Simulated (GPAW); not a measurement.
# HfCuGe2 (P4/nmm) in GPAW: band structure with LDA

Aim: the band structure of HfCuGe2 with LDA.

Program: GPAW 26.7.0. These are calculated values, not measurements. Logs are shortened: lines on timing, memory, paths and dates and some standing lists are left out, and cuts for length are marked. The log counts tension as positive stress, the text compression.

**1. Starting point**

The structure is tetragonal, space group P4/nmm (No. 129). The conventional cell has a = 3.765 Å, b = 3.765 Å, c = 9.075 Å, α = 90.00°, β = 90.00°, γ = 90.00°. Hf (site symmetry 4mm) is surrounded by 8 Ge at 2.78 to 2.86 Å and 4 Cu at 3.04 Å. Ge (site symmetry 4mm) is surrounded by 4 Cu at 2.46 Å and 4 Hf at 2.78 Å. Ge (site symmetry -4m2) is surrounded by 4 Ge at 2.66 Å and 4 Hf at 2.86 Å. Around Cu (site symmetry -4m2) lie 4 Ge at 2.46 Å and 4 Cu at 2.66 Å.

The cell comes from a database or a generator and needn't be the stable form of this composition.

**2. Band structure, LDA**

File run.py:

```python
from ase import Atoms
from ase.dft.bandgap import bandgap
from ase.io import write
from ase.units import GPa
from ase.parallel import parprint
from gpaw import GPAW, PW

atoms = Atoms(['Hf', 'Hf', 'Ge', 'Ge', 'Ge', 'Ge', 'Cu', 'Cu'],
              cell=[[3.76481062, 0.0, 0.0],
                    [0.0, 3.76481062, 0.0],
                    [0.0, 0.0, 9.07486415]],
              scaled_positions=[[0.5, 0.0, 0.23678973],
                                [0.0, 0.5, 0.76321027],
                                [0.5, 0.0, 0.67395098],
                                [0.0, 0.5, 0.32604902],
                                [0.0, 0.0, 0.0],
                                [0.5, 0.5, 0.0],
                                [0.0, 0.0, 0.5],
                                [0.5, 0.5, 0.5]],
              pbc=True)

calc = GPAW(mode=PW(600),
            xc='LDA',
            kpts={'size': (5, 5, 2), 'gamma': True},
            occupations={'name': 'fermi-dirac', 'width': 0.05},
            nbands=57,
            convergence={'density': 1e-05, 'energy': 1e-05},
            maxiter=150,
            txt='gpaw.txt')
atoms.calc = calc
energy = atoms.get_potential_energy()
forces = atoms.get_forces()
stress = atoms.get_stress()
calc.write('gs.gpw')
write('result.traj', atoms)
parprint(f'Energy: {energy:.6f} eV')
parprint('Forces (eV/A):')
parprint(forces.round(4))
parprint('Stress (GPa):', (stress / GPa).round(3))
parprint('Fermi level:', round(calc.get_fermi_level(), 4), 'eV')
parprint(f'Gap: {bandgap(calc)[0]:.4f} eV, direct: {bandgap(calc, direct=True)[0]:.4f} eV')

path = atoms.cell.bandpath('GXMGZRAZ,XR,MA', npoints=80, eps=1e-4)
bs_calc = calc.fixed_density(kpts=path, symmetry='off', nbands=84,
                             convergence={'bands': 'CBM+6.0', 'eigenstates': 1e-6}, txt='bands.txt')
bs = bs_calc.band_structure()
bs.write('bs.json')
parprint(f'Gap on the path: {bandgap(bs_calc)[0]:.4f} eV')
```

Potentials or basis: the program's PAW data sets (release 1.2.1) made for this functional, pw.

Launch:

```console
$ OMP_NUM_THREADS=1 mpirun -n 4 gpaw python run.py
```

gpaw.txt:

```text
__  _  _
 | _ |_)|_||  |
 |__||  | ||/\| - 26.7.0

Input parameters:
  mode=PW(ecut=600.0),
  convergence={'density': 1e-05, 'energy': 1e-05},
  kpts=MonkhorstPack(size=(5, 5, 2), gamma=True),
  maxiter=150,
  nbands=57,
  occupations=Occupations(name='fermi-dirac', width=0.05),
  xc=XC(name='LDA')

Diagonalizing LCAO Hamiltonian
Converting LCAO to pw mode
   .--------.
  /|        |
 * |        |
 | |        |
 |Hf        |
 | |        |
 | | Ge     |
 Cu|   Cu   |
 |Ge        |
 | |        |
 | | Hf     |
 | .--------.
 |/    Ge  /
 Ge-------*

Atoms  # Å, Bohr magnetons
|   | symbol |        x |        y |        z |    initial magnetic moments |
|---|--------|----------|----------|----------|-----------------------------|
| 0 |     Hf | 1.882405 | 0.000000 | 2.148835 | ( 0.0000,  0.0000,  0.0000) |
| 1 |     Hf | 0.000000 | 1.882405 | 6.926030 | ( 0.0000,  0.0000,  0.0000) |
| 2 |     Ge | 1.882405 | 0.000000 | 6.116014 | ( 0.0000,  0.0000,  0.0000) |
| 3 |     Ge | 0.000000 | 1.882405 | 2.958851 | ( 0.0000,  0.0000,  0.0000) |
| 4 |     Ge | 0.000000 | 0.000000 | 0.000000 | ( 0.0000,  0.0000,  0.0000) |
| 5 |     Ge | 1.882405 | 1.882405 | 0.000000 | ( 0.0000,  0.0000,  0.0000) |
| 6 |     Cu | 0.000000 | 0.000000 | 4.537432 | ( 0.0000,  0.0000,  0.0000) |
| 7 |     Cu | 1.882405 | 1.882405 | 4.537432 | ( 0.0000,  0.0000,  0.0000) |

Unit cell  # Å
| periodic |        x |        y |        z |  lengths |    angles |
|----------|----------|----------|----------|----------|-----------|
|      yes | 3.764811 | 0.000000 | 0.000000 | 3.764811 | 90.000000 |
|      yes | 0.000000 | 3.764811 | 0.000000 | 3.764811 | 90.000000 |
|      yes | 0.000000 | 0.000000 | 9.074864 | 9.074864 | 90.000000 |

Number of symmetries: 8
Symmetry operations  # r_c * U_cc + t_c -> r_c
|   | kind |            matrix            |
|---|------|------------------------------|
| 0 |  E   |  1, 0, 0,  0, 1, 0,  0, 0, 1 |
| 1 |  σ   |  1, 0, 0,  0,-1, 0,  0, 0, 1 |
| 2 |  C2  |  0, 1, 0,  1, 0, 0,  0, 0,-1 |
| 3 |  S4  |  0, 1, 0, -1, 0, 0,  0, 0,-1 |
| 4 |  S4  |  0,-1, 0,  1, 0, 0,  0, 0,-1 |
| 5 |  C2  |  0,-1, 0, -1, 0, 0,  0, 0,-1 |
| 6 |  σ   | -1, 0, 0,  0, 1, 0,  0, 0, 1 |
| 7 |  C2  | -1, 0, 0,  0,-1, 0,  0, 0, 1 |

BZ-sampling:
  Number of BZ points: 50
  Number of IBZ points: 12

  Monkhorst-Pack size: [5, 5, 2]
  Monkhorst-Pack shift: [0.0, 0.0, 0.25]

K-points  # in reciprocal-cell coordinates
|     |                                coordinates |     weight |
|-----|--------------------------------------------|------------|
|   0 | (  0.00000000,   0.00000000,   0.00000000) | 0.02000000 |
|   1 | (  0.00000000,   0.00000000,   0.50000000) | 0.02000000 |
|   2 | (  0.20000000,   0.00000000,   0.00000000) | 0.08000000 |
|   3 | (  0.20000000,   0.00000000,   0.50000000) | 0.08000000 |
|   4 | (  0.20000000,   0.20000000,   0.00000000) | 0.08000000 |
|   5 | (  0.20000000,   0.20000000,   0.50000000) | 0.08000000 |
|   6 | (  0.40000000,   0.00000000,   0.00000000) | 0.08000000 |
|   7 | (  0.40000000,   0.00000000,   0.50000000) | 0.08000000 |
|   8 | (  0.40000000,   0.20000000,   0.00000000) | 0.16000000 |
|   9 | (  0.40000000,   0.20000000,   0.50000000) | 0.16000000 |
| ... |                                            |            |
|  11 | (  0.40000000,   0.40000000,   0.50000000) | 0.08000000 |

Plane wave coefficients: 4332
Cutoff: 600.0 eV

Spin-components: 1 (collinear spins)
Bands:           57
Projectors:      44
Spin-degeneracy: 2
Datatype:        complex128

Parallelization:
  kpt:    4
  domain: 1
  band:   1

Density:
  Valence electrons: 62.0
  Components: 1
  Grid points: [24 24 54]
  Charge: 0.0  # |e|

Potential:
  Grid points: [24 24 54]

species:
  Hf:
    name:    Hafnium
    Z:       72.0
    valence: 12
    core:    60
    charge:  0.0  # [|e|]
    compensation charges:
      type: gauss
      rc: 0.41  # [Å]
      lmax: 2
    cutoffs:
      filter: 2.36  # [Å]
      core: 4.02  # [Å]
    projectors
    | kind |    occ | energy [eV] | rcut [Å] |
    |------|--------|-------------|----------|
    |   5s |  2.000 |     -66.988 |    1.397 |
    |   6s |  2.000 |      -5.250 |    1.397 |
    |   5p |  6.000 |     -35.740 |    1.307 |
    |   6p |  0.000 |      -1.470 |    1.307 |
    |   5d |  2.000 |      -2.880 |    1.334 |
    |    d |        |      24.331 |    1.334 |

    Using partial waves for Hf as LCAO basis

  Ge:
    name:    Germanium
    Z:       32.0
    valence: 4
    core:    28
    charge:  0.0  # [|e|]
    compensation charges:
      type: gauss
      rc: 0.32  # [Å]
      lmax: 2
    cutoffs:
      filter: 1.77  # [Å]
      core: 3.42  # [Å]
    projectors
    | kind |    occ | energy [eV] | rcut [Å] |
    |------|--------|-------------|----------|
    |   4s |  2.000 |     -11.940 |    1.005 |
    |   4p |  2.000 |      -4.047 |    1.005 |
    |    s |        |      15.272 |    1.005 |
    |    p |        |      23.164 |    1.005 |
    |    d |        |       0.000 |    1.005 |

    Using partial waves for Ge as LCAO basis

  Cu:
    name:    Copper
    Z:       29.0
    valence: 11
    core:    18
    charge:  0.0  # [|e|]
    compensation charges:
      type: gauss
      rc: 0.33  # [Å]
      lmax: 2
    cutoffs:
      filter: 2.06  # [Å]
      core: 2.43  # [Å]
    projectors
    | kind |    occ | energy [eV] | rcut [Å] |
    |------|--------|-------------|----------|
    |   4s |  1.000 |      -4.857 |    1.164 |
    |   4p |  0.000 |      -0.783 |    1.164 |
    |   3d | 10.000 |      -5.324 |    1.058 |
    |    s |        |      22.354 |    1.164 |
    |    p |        |      26.429 |    1.164 |
    |    d |        |      21.887 |    1.058 |

    Using partial waves for Cu as LCAO basis

Reference energy: -1137256.121929  # eV

eigensolver:
  PPCG
  Converge bands: occupied
  niter=2

density mixing:
  MSR1-Mixer
  Pratt-step length: 0.05
  Maximum mixing coefficient: 0.75
  Old densities: 10
  SVD Regularization: 0.005
  Good broyden scale: 1.0
  Trust region scale: 1.0
  Backstep threshold: 4.0
  History deletion threshold: 6.0
  Fourier metric: weight=20.0, sigma=0.015

occupation numbers:
  Fermi-Dirac:
    width: 0.0500  # eV

poisson solver:
  ecut: 4800.0  # eV

xc functional:
  name: None

convergence criteria:
- Maximum integral of absolute [dens]ity change: 1e-05 electrons / valence electron
- Maximum [total energy] change in last 3 cyles: 1e-05 eV / valence electron
- Maximum integral of absolute [eigenst]ate change: 4e-08 eV^2 / valence electron
maximum number of iterations: 150

SCF iterations
|iter     | |      energy | eigst |  dens |
|---------|-|-------------|-------|-------|
|iter:   1| |  -55.805285 | +0.39 |       |
|iter:   2| |  -52.049777 | -1.12 | -0.94 |
|iter:   3| |  -51.301361 | -1.88 | -1.13 |
|iter:   4| |  -50.750986 | -1.57 | -1.24 |
|iter:   5| |  -50.692008 | -2.92 | -1.54 |
|iter:   6| |  -50.650762 | -2.89 | -1.69 |
|iter:   7| |  -50.648515 | -3.55 | -2.13 |
|iter:   8| |  -50.648055 | -4.65 | -2.75 |
|iter:   9| |  -50.647986c| -5.13 | -3.19 |
|iter:  10| |  -50.647998c| -6.60 | -3.82 |
|iter:  11| |  -50.648010c| -7.04 | -4.18 |
|iter:  12| |  -50.648012c| -8.07c| -5.02c|

Converged in 12 steps
Energy contributions relative to reference atoms: (reference = -1137256.121929)

Energy contributions:
  Kinetic:          34.787832
  Coulomb:         -31.911381
  Zero:             -0.944961
  External:          0.000000
  Xc:              -52.570203
  Entropy:          -0.018596
  Spinorbit:         0.000000
  ----------------------------
  Free energy:     -50.657310
  Extrapolated:    -50.648012

dipole moment: (-46.623105, -46.623105, -59.511466)  # |e|*Ang

Fermi level: 9.341
Eigenvalues  # (at kpt = [0.000, 0.000, 0.000])
| band index |      eig [eV] | occ [0-2] |
|------------|---------------|-----------|
|          0 |       -52.453 |     2.000 |
|        ... |               |           |
|         22 |         6.807 |     2.000 |
|         23 |         6.868 |     2.000 |
|         24 |         6.868 |     2.000 |
|         25 |         7.235 |     2.000 |
|         26 |         7.670 |     2.000 |
|         27 |         8.304 |     2.000 |
[... 8 lines left out ...]
|         36 |        12.022 |     0.000 |
|         37 |        13.304 |     0.000 |
|        ... |               |           |
|         56 |        23.885 |     0.000 |

No gap
No difference between direct/indirect transitions

Forces  # eV/Ang
|        x |       y |        z |
|----------|---------|----------|
|  0.00000 | 0.00000 |  0.12941 |  # Hf   0
|  0.00000 | 0.00000 | -0.12941 |  # Hf   1
|  0.00000 | 0.00000 | -0.10128 |  # Ge   2
| -0.00000 | 0.00000 |  0.10128 |  # Ge   3
|  0.00000 | 0.00000 |  0.00000 |  # Ge   4
|  0.00000 | 0.00000 |  0.00000 |  # Ge   5
|  0.00000 | 0.00000 |  0.00000 |  # Cu   6
|  0.00000 | 0.00000 |  0.00000 |  # Cu   7

Stress tensor  # eV/Ang^3
|        x |        y |        z |
|----------|----------|----------|
| 0.034892 | 0.000000 | 0.000000 |
| 0.000000 | 0.034892 | 0.000000 |
| 0.000000 | 0.000000 | 0.035022 |

# Writing to gs.gpw (mode='')
```

Run time: 89 s. Hardware: 4 MPI ranks of AMD EPYC 7R43 (Zen 3), shared host; peak memory 0.45 GiB.

Results:

* Free energy: -50.6573 eV
* Pressure: -5.6 GPa
* Largest force: 0.129 eV/Å
* Band gap along the path: none (metal or under the smearing width)

Forces in eV/Å, atoms in the order of the input:
```
Hf   0.000  0.000  0.129
Hf   0.000  0.000 -0.129
Ge   0.000  0.000 -0.101
Ge   0.000  0.000  0.101
Ge   0.000  0.000  0.000
Ge   0.000  0.000  0.000
Cu   0.000  0.000  0.000
Cu   0.000  0.000  0.000
```

Levels at the corners of the path, in eV from the Fermi level:
```tsv
point	band 27	band 28	band 29	band 30	band 31	band 32	band 33	band 34	band 35	band 36
Γ	-1.67	-1.04	-1.04	-0.57	0.72	1.29	1.29	2.27	2.30	2.68
X	-1.12	-1.12	-1.01	-1.01	0.13	0.13	0.99	0.99	3.17	3.17
M	-2.66	-2.66	-1.81	-1.81	-1.56	-1.56	3.33	3.33	3.58	3.58
Γ	-1.67	-1.04	-1.04	-0.57	0.72	1.29	1.29	2.27	2.30	2.68
Z	-1.23	-1.20	-1.20	-1.20	0.49	1.61	1.61	2.24	2.34	2.58
R	-1.13	-1.13	-0.28	-0.28	0.43	0.43	1.97	1.97	2.78	2.78
A	-2.01	-2.01	-1.87	-1.87	-1.53	-1.53	1.99	1.99	3.36	3.36
Z	-1.23	-1.20	-1.20	-1.20	0.49	1.61	1.61	2.24	2.34	2.58
X	-1.12	-1.12	-1.01	-1.01	0.13	0.13	0.99	0.99	3.17	3.17
R	-1.13	-1.13	-0.28	-0.28	0.43	0.43	1.97	1.97	2.78	2.78
M	-2.66	-2.66	-1.81	-1.81	-1.56	-1.56	3.33	3.33	3.58	3.58
A	-2.01	-2.01	-1.87	-1.87	-1.53	-1.53	1.99	1.99	3.36	3.36
```

Caveat: with these Cu and Au data sets, volumes or pressures lay over 1.5 % or 2 GPa off other programs in two to four cells of ten; spin-orbit coupling is left out, which moves the levels of the heavy elements.
